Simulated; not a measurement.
# InSb: how settings move the results, part 2 of 2

The task, for InSb: sweep the plane-wave cutoff on the displaced cell, then test the k-point mesh on the displaced cell.

DFT PBE, scalar-relativistic, plane waves, PAW.

## (7) Plane-wave cutoff on the displaced cell: 600 eV

input.yaml

```yaml
crystal:
  lattice:
    - [5.8595943908, -0.0120408515, -0.100534748]
    - [-0.0120766135, 5.9090717055, -0.0148073365]
    - [-0.0547213077, -0.0080358025, 3.2514192437]
  atoms:
    - { symbol: In, position: [0.0028042434, 0.0066341898, 0.0101768982] }
    - { symbol: In, position: [0.4908034277, 0.4931787652, 0.9855535168] }
    - { symbol: Sb, position: [-0.001051268, 0.5047063651, 0.2522785669] }
    - { symbol: Sb, position: [0.49412191, -0.0044030648, 0.7449950991] }
basis:
  ecutwfc: 600
kpoints:
  mp_grid: { grid: [6, 6, 10] }
hamiltonian:
  xc: pbe
scf:
  occupations: { method: gaussian, width: 0.1 }
output:
  forces: true
  stress: true
  eigenvalues: true
```

Run with:

```console
$ dft run input.yaml --threads 1 --pin off --max-ram 2560MiB --backend cpu --events-out ev --progress --plain --runs-dir out
```

Log, shortened:

```text
Warning: RAYON_NUM_THREADS=1 ignored (pool sized by the plan → 1); use --threads N
[...]
Pseudopotentials: kind: paw
Pseudopotential: In, paw, valence charge 13, recommended cutoff 420 eV (normal), In.paw
Pseudopotential: Sb, paw, valence charge 15, recommended cutoff 420 eV (normal), Sb.paw
Functional definition: PBE
[...]
Crystal: 4 atoms, lattice volume = 112.546 Å³
Basis set: ecut = 600 eV, 3769 PW (Γ), exchange–correlation on 96×96×54 points (8 copies of the dense FFT grid, shifted against one another)
Bands: 34, of which v1, the nominal top of the filled ones, is band 28 counted from 1 (27 counted from 0)
Symmetry: 1 space group operations
Space group: P1 (ITA 1), of the structure as read, at distance tolerance 4.8e-5 Å
k-points: 184 of 360 (time reversal used)
[...]
SCF iter   1: F=—  HF=-24164.620135 eV  |F-HF|=—  |Δ(HF+E_count)|=         —  Δρ=1.03e-3  dr2=8.99e-4  ethr=1.77e-3  ⟨swp⟩=7.5  Hψ=27423  notcnv=0
[...]
SCF iter   7: F=-24164.616789 eV  HF=-24164.616789 eV  |F-HF|=1.36e-9  |Δ(HF+E_count)|=   8.21e-8  Δρ=2.17e-6  dr2=5.94e-9  ethr=1.79e-10  ⟨swp⟩=8.0  Hψ=27142  notcnv=0
[...]
SCF converged after 7 iterations
Free energy (F): -24164.616789 eV
[...]
E sigma→0 (E₀):  -24164.612068 eV
Entropy (-TS):   -0.009443 eV (-2.361 meV/atom)
Fermi energy:    9.957942 eV
[...]
--- Forces (eV/Å), atoms counted from 1 ---
  atom   1  In    -0.08742027    -0.04556343     0.01590804
  atom   2  In     0.07688537     0.05475075    -0.01391780
  atom   3  Sb    -0.08350227     0.02649859     0.08515180
  atom   4  Sb     0.09403714    -0.03568594    -0.08714211
[...]
--- Stress (GPa, compression-positive) ---
        0.885292       0.137329      -0.000339
        0.137329       0.533301       0.125559
       -0.000339       0.125559       0.512685
  P = ⅓ Tr σ = 0.6438 GPa (6.438 kbar)
--- Band table (eV; the first three rows and the last of 184) ---
[...]
```

Wall time 91 s (1 thread of Intel Xeon at 2.70GHz, shared host); peak memory 1 GiB.

Read-out: -6041.1530 eV/atom at zero smearing, pressure 0.64 GPa, largest force 0.133 eV/Å and no gap on the mesh.

## (8) Summary: the plane-wave cutoff on the displaced cell

ΔE: energy per atom at zero smearing, less that of the run at 600 eV. Pressure is positive in compression and holds a correction for the finite cutoff (Pulay stress).

```csv
cutoff (eV),ΔE (meV/atom),pressure (GPa),largest change of a force component (eV/Å),plane waves at Γ,SCF cycles,CPU time
200,9192,2.84,0.409,723,8,24 s
250,1026,1.11,0.028,1029,7,34 s
300,81.0,0.62,0.005,1351,7,44 s
350,4.60,0.65,0.000,1665,7,41 s
420,1.41,0.65,0.000,2207,7,60 s
600,0.00,0.64,0.000,3769,7,91 s
```

CPU times come from a shared host, so they are rough.

## (9) K-point mesh on the displaced cell: 1×1×1

Changes to input.yaml since step 7:

```diff
@@ -11,5 +11,5 @@
 basis:
-  ecutwfc: 600
+  ecutwfc: 420
 kpoints:
-  mp_grid: { grid: [6, 6, 10] }
+  mp_grid: { grid: [1, 1, 1] }
 hamiltonian:
```

Run with:

```console
$ dft run input.yaml --threads 1 --pin off --max-ram 2560MiB --backend cpu --events-out ev --progress --plain --runs-dir out
```

Log, shortened:

```text
Warning: RAYON_NUM_THREADS=1 ignored (pool sized by the plan → 1); use --threads N
[...]
[... 4 set-up lines as earlier in the session ...]
[...]
Crystal: 4 atoms, lattice volume = 112.546 Å³
Basis set: ecut = 420 eV, 2207 PW (Γ), exchange–correlation on 80×80×48 points (8 copies of the dense FFT grid, shifted against one another)
Bands: 34, of which v1, the nominal top of the filled ones, is band 28 counted from 1 (27 counted from 0)
[... 2 set-up lines as earlier in the session ...]
k-points: 1
[...]
SCF iter   1: F=—  HF=-24176.142501 eV  |F-HF|=—  |Δ(HF+E_count)|=         —  Δρ=2.22e-2  dr2=1.35e0  ethr=1.77e-3  ⟨swp⟩=13.0  Hψ=171  notcnv=0
[...]
SCF iter   7: F=-24175.565159 eV  HF=-24175.565159 eV  |F-HF|=5.22e-8  |Δ(HF+E_count)|=   1.75e-7  Δρ=7.95e-6  dr2=7.40e-8  ethr=1.79e-10  ⟨swp⟩=8.0  Hψ=159  notcnv=0
[...]
SCF converged after 7 iterations
Free energy (F): -24175.565159 eV
[...]
E sigma→0 (E₀):  -24175.565159 eV
Fermi energy:    10.286469 eV
[...]
--- Forces (eV/Å), atoms counted from 1 ---
  atom   1  In    -0.44347866    -0.16954398     0.01092507
  atom   2  In     0.41059530     0.19867583    -0.01005170
  atom   3  Sb    -0.42198092     0.00303720     0.13542222
  atom   4  Sb     0.45486182    -0.03217118    -0.13629813
[...]
--- Stress (GPa, compression-positive) ---
       25.707288      -0.010568       1.680867
       -0.010568      23.478915       0.381417
        1.680867       0.381418     -89.744508
  P = ⅓ Tr σ = -13.5194 GPa (-135.194 kbar)
--- Band table (eV) ---
[...]
```

Run time: 1.1 s. Hardware: 1 thread of Intel Xeon at 2.70GHz, shared host; peak memory 0.32 GiB.

Result: -6043.8913 eV/atom at zero smearing, pressure -13.52 GPa, largest force 0.476 eV/Å and a gap of 4.90 eV on the mesh.

## (10) K-point mesh on the displaced cell set to 1×1×2

Changes to input.yaml since step 9:

```diff
@@ -13,3 +13,3 @@
 kpoints:
-  mp_grid: { grid: [1, 1, 1] }
+  mp_grid: { grid: [1, 1, 2] }
 hamiltonian:
```

Run with:

```console
$ dft run input.yaml --threads 1 --pin off --max-ram 2560MiB --backend cpu --events-out ev --progress --plain --runs-dir out
```

Log, shortened:

```text
Warning: RAYON_NUM_THREADS=1 ignored (pool sized by the plan → 1); use --threads N
[...]
[... 4 set-up lines as earlier in the session ...]
[...]
Crystal: 4 atoms, lattice volume = 112.546 Å³
Basis set: ecut = 420 eV, 2207 PW (Γ), exchange–correlation on 80×80×48 points (8 copies of the dense FFT grid, shifted against one another)
Bands: 34, of which v1, the nominal top of the filled ones, is band 28 counted from 1 (27 counted from 0)
[... 2 set-up lines as earlier in the session ...]
k-points: 2
[...]
SCF iter   1: F=—  HF=-24165.552093 eV  |F-HF|=—  |Δ(HF+E_count)|=         —  Δρ=1.35e-2  dr2=3.72e-1  ethr=1.77e-3  ⟨swp⟩=9.5  Hψ=306  notcnv=0
[...]
SCF iter   9: F=-24165.427368 eV  HF=-24165.427368 eV  |F-HF|=8.44e-9  |Δ(HF+E_count)|=   4.86e-9  Δρ=3.74e-6  dr2=3.35e-8  ethr=1.79e-10  ⟨swp⟩=7.0  Hψ=282  notcnv=0
[...]
SCF converged after 9 iterations
Free energy (F): -24165.427368 eV
[...]
E sigma→0 (E₀):  -24165.394391 eV
Entropy (-TS):   -0.065954 eV (-16.488 meV/atom)
Fermi energy:    9.153483 eV
[...]
--- Forces (eV/Å), atoms counted from 1 ---
  atom   1  In    -0.08243866    -0.06756132     0.06202123
  atom   2  In     0.10200217     0.03553298    -0.05670640
  atom   3  Sb    -0.01924621     0.04123954    -1.23298881
  atom   4  Sb    -0.00031732    -0.00921191     1.22767381
[...]
--- Stress (GPa, compression-positive) ---
        6.961573       0.036176      -2.608149
        0.036176       4.987958      -0.218306
       -2.608149      -0.218306      -3.726752
  P = ⅓ Tr σ = 2.7409 GPa (27.409 kbar)
--- Band table (eV) ---
[...]
```

It took 1.3 s on 1 thread of Intel Xeon at 2.70GHz, shared host; peak memory 0.34 GiB.

Read-out: -6041.3486 eV/atom at zero smearing, pressure 2.74 GPa, largest force 1.234 eV/Å and a gap of 0.04 eV on the mesh.

## (11) K-point mesh on the displaced cell: 2×2×4

Changes to input.yaml since step 10:

```diff
@@ -13,3 +13,3 @@
 kpoints:
-  mp_grid: { grid: [1, 1, 2] }
+  mp_grid: { grid: [2, 2, 4] }
 hamiltonian:
```

Run with:

```console
$ dft run input.yaml --threads 1 --pin off --max-ram 2560MiB --backend cpu --events-out ev --progress --plain --runs-dir out
```

Log, shortened:

```text
Warning: RAYON_NUM_THREADS=1 ignored (pool sized by the plan → 1); use --threads N
[...]
[... 4 set-up lines as earlier in the session ...]
[...]
Crystal: 4 atoms, lattice volume = 112.546 Å³
Basis set: ecut = 420 eV, 2207 PW (Γ), exchange–correlation on 80×80×48 points (8 copies of the dense FFT grid, shifted against one another)
Bands: 34, of which v1, the nominal top of the filled ones, is band 28 counted from 1 (27 counted from 0)
[... 2 set-up lines as earlier in the session ...]
k-points: 12 of 16 (time reversal used)
[...]
SCF iter   1: F=—  HF=-24164.775191 eV  |F-HF|=—  |Δ(HF+E_count)|=         —  Δρ=3.85e-3  dr2=2.86e-2  ethr=1.77e-3  ⟨swp⟩=7.8  Hψ=1777  notcnv=0
[...]
SCF iter   8: F=-24164.761909 eV  HF=-24164.761909 eV  |F-HF|=6.48e-10  |Δ(HF+E_count)|=   3.12e-8  Δρ=1.86e-6  dr2=3.38e-9  ethr=1.79e-10  ⟨swp⟩=4.4  Hψ=1373  notcnv=0
[...]
SCF converged after 8 iterations
Free energy (F): -24164.761909 eV
[...]
E sigma→0 (E₀):  -24164.753368 eV
Entropy (-TS):   -0.017083 eV (-4.271 meV/atom)
Fermi energy:    9.684312 eV
[...]
--- Forces (eV/Å), atoms counted from 1 ---
  atom   1  In    -0.07791908    -0.04423204     0.00351240
  atom   2  In     0.06864797     0.05249173     0.00079934
  atom   3  Sb    -0.08028754     0.01673925     0.07675144
  atom   4  Sb     0.08955873    -0.02499894    -0.08106310
[...]
--- Stress (GPa, compression-positive) ---
       -3.856285      -0.006734       0.431343
       -0.006734      -4.632667       0.156308
        0.431343       0.156308      10.292524
  P = ⅓ Tr σ = 0.6012 GPa (6.012 kbar)
--- Band table (eV; the first three rows and the last of 12) ---
[...]
```

It took 3.9 s on 1 thread of Intel Xeon at 2.70GHz, shared host; peak memory 0.35 GiB.

Read-out: -6041.1883 eV/atom at zero smearing, pressure 0.60 GPa, largest force 0.123 eV/Å and no gap on the mesh.

## (12) K-point mesh on the displaced cell set to 4×4×6

Changes to input.yaml since step 11:

```diff
@@ -13,3 +13,3 @@
 kpoints:
-  mp_grid: { grid: [2, 2, 4] }
+  mp_grid: { grid: [4, 4, 6] }
 hamiltonian:
```

Run with:

```console
$ dft run input.yaml --threads 1 --pin off --max-ram 2560MiB --backend cpu --events-out ev --progress --plain --runs-dir out
```

Log, shortened:

```text
Warning: RAYON_NUM_THREADS=1 ignored (pool sized by the plan → 1); use --threads N
[...]
[... 4 set-up lines as earlier in the session ...]
[...]
Crystal: 4 atoms, lattice volume = 112.546 Å³
Basis set: ecut = 420 eV, 2207 PW (Γ), exchange–correlation on 80×80×48 points (8 copies of the dense FFT grid, shifted against one another)
Bands: 34, of which v1, the nominal top of the filled ones, is band 28 counted from 1 (27 counted from 0)
[... 2 set-up lines as earlier in the session ...]
k-points: 52 of 96 (time reversal used)
[...]
SCF iter   1: F=—  HF=-24164.595541 eV  |F-HF|=—  |Δ(HF+E_count)|=         —  Δρ=1.21e-3  dr2=1.90e-3  ethr=1.77e-3  ⟨swp⟩=7.4  Hψ=7605  notcnv=0
[...]
SCF iter   6: F=-24164.591900 eV  HF=-24164.591901 eV  |F-HF|=3.08e-8  |Δ(HF+E_count)|=   1.09e-6  Δρ=9.63e-6  dr2=9.75e-8  ethr=1.79e-10  ⟨swp⟩=6.6  Hψ=8837  notcnv=0
[...]
SCF converged after 6 iterations
Free energy (F): -24164.591900 eV
[...]
E sigma→0 (E₀):  -24164.588629 eV
Entropy (-TS):   -0.006544 eV (-1.636 meV/atom)
Fermi energy:    10.262249 eV
[...]
--- Forces (eV/Å), atoms counted from 1 ---
  atom   1  In    -0.09253025    -0.04669173    -0.00552785
  atom   2  In     0.08191464     0.05597117     0.00899955
  atom   3  Sb    -0.08668499     0.02497120     0.14326807
  atom   4  Sb     0.09729966    -0.03425066    -0.14673984
[...]
--- Stress (GPa, compression-positive) ---
        2.616693       0.117075       0.589070
        0.117075       2.533414       0.192911
        0.589070       0.192912      -1.966611
  P = ⅓ Tr σ = 1.0612 GPa (10.612 kbar)
--- Band table (eV; the first three rows and the last of 52) ---
[...]
```

Wall time 14 s (1 thread of Intel Xeon at 2.70GHz, shared host); peak memory 0.44 GiB.

Result: -6041.1472 eV/atom at zero smearing, pressure 1.06 GPa, largest force 0.179 eV/Å and no gap on the mesh.

## (13) Summary: the k-point mesh on the displaced cell

Energies are per atom, extrapolated to zero smearing, and count from the run at 6×6×10. Pressure is positive in compression.

```csv
mesh,ΔE (meV/atom),pressure (GPa),largest change of a force component (eV/Å),gap on the mesh (eV),irreducible points,SCF cycles,CPU time
1×1×1,-2740,-13.52,0.361,4.899,1,7,1.1 s
1×1×2,-197,2.74,1.318,0.036,2,9,1.3 s
2×2×4,-36.7,0.60,0.015,none,12,8,3.9 s
4×4×6,4.45,1.06,0.060,none,52,6,14 s
6×6×10,0.00,0.65,0.000,none,184,7,60 s
```

The times were taken beside other jobs on the same host; read them as orders of magnitude.

## (14) Outcome

The summary covers parts 1 to 2.

| quantity | value |
| --- | --- |
| plane-wave cutoff on the displaced cell: within 10 and 1 meV/atom of 600 eV from | 350 eV; none of the others |
| k-point mesh on the displaced cell: within 10 and 1 meV/atom of 6×6×10 from | 4×4×6; none of the others |

In words: The energy still moves by 1.41 meV/atom between the last two values of the plane-wave cutoff on the displaced cell, so 1 meV/atom is not shown to be reached. Total energies converge more slowly with the cutoff than differences between like structures do. The pressure is off by up to 2.2 GPa. Forces stay within 0.01 eV/Å of the reference from 300 eV on. The last step in the k-point mesh on the displaced cell still changes the energy by 4.45 meV/atom: the series is not settled to 1 meV/atom. The gaps on the coarsest meshes are artefacts of sampling: the crystal is a metal on the dense ones. The error changes sign along the series, since a k mesh isn't variational, and a metal needs dense meshes to resolve its Fermi surface. Forces come within 0.01 eV/Å only at the reference itself. Spin-orbit coupling is left out, which matters for the bands of Sb. The settings are coarse, so take the values as rough.
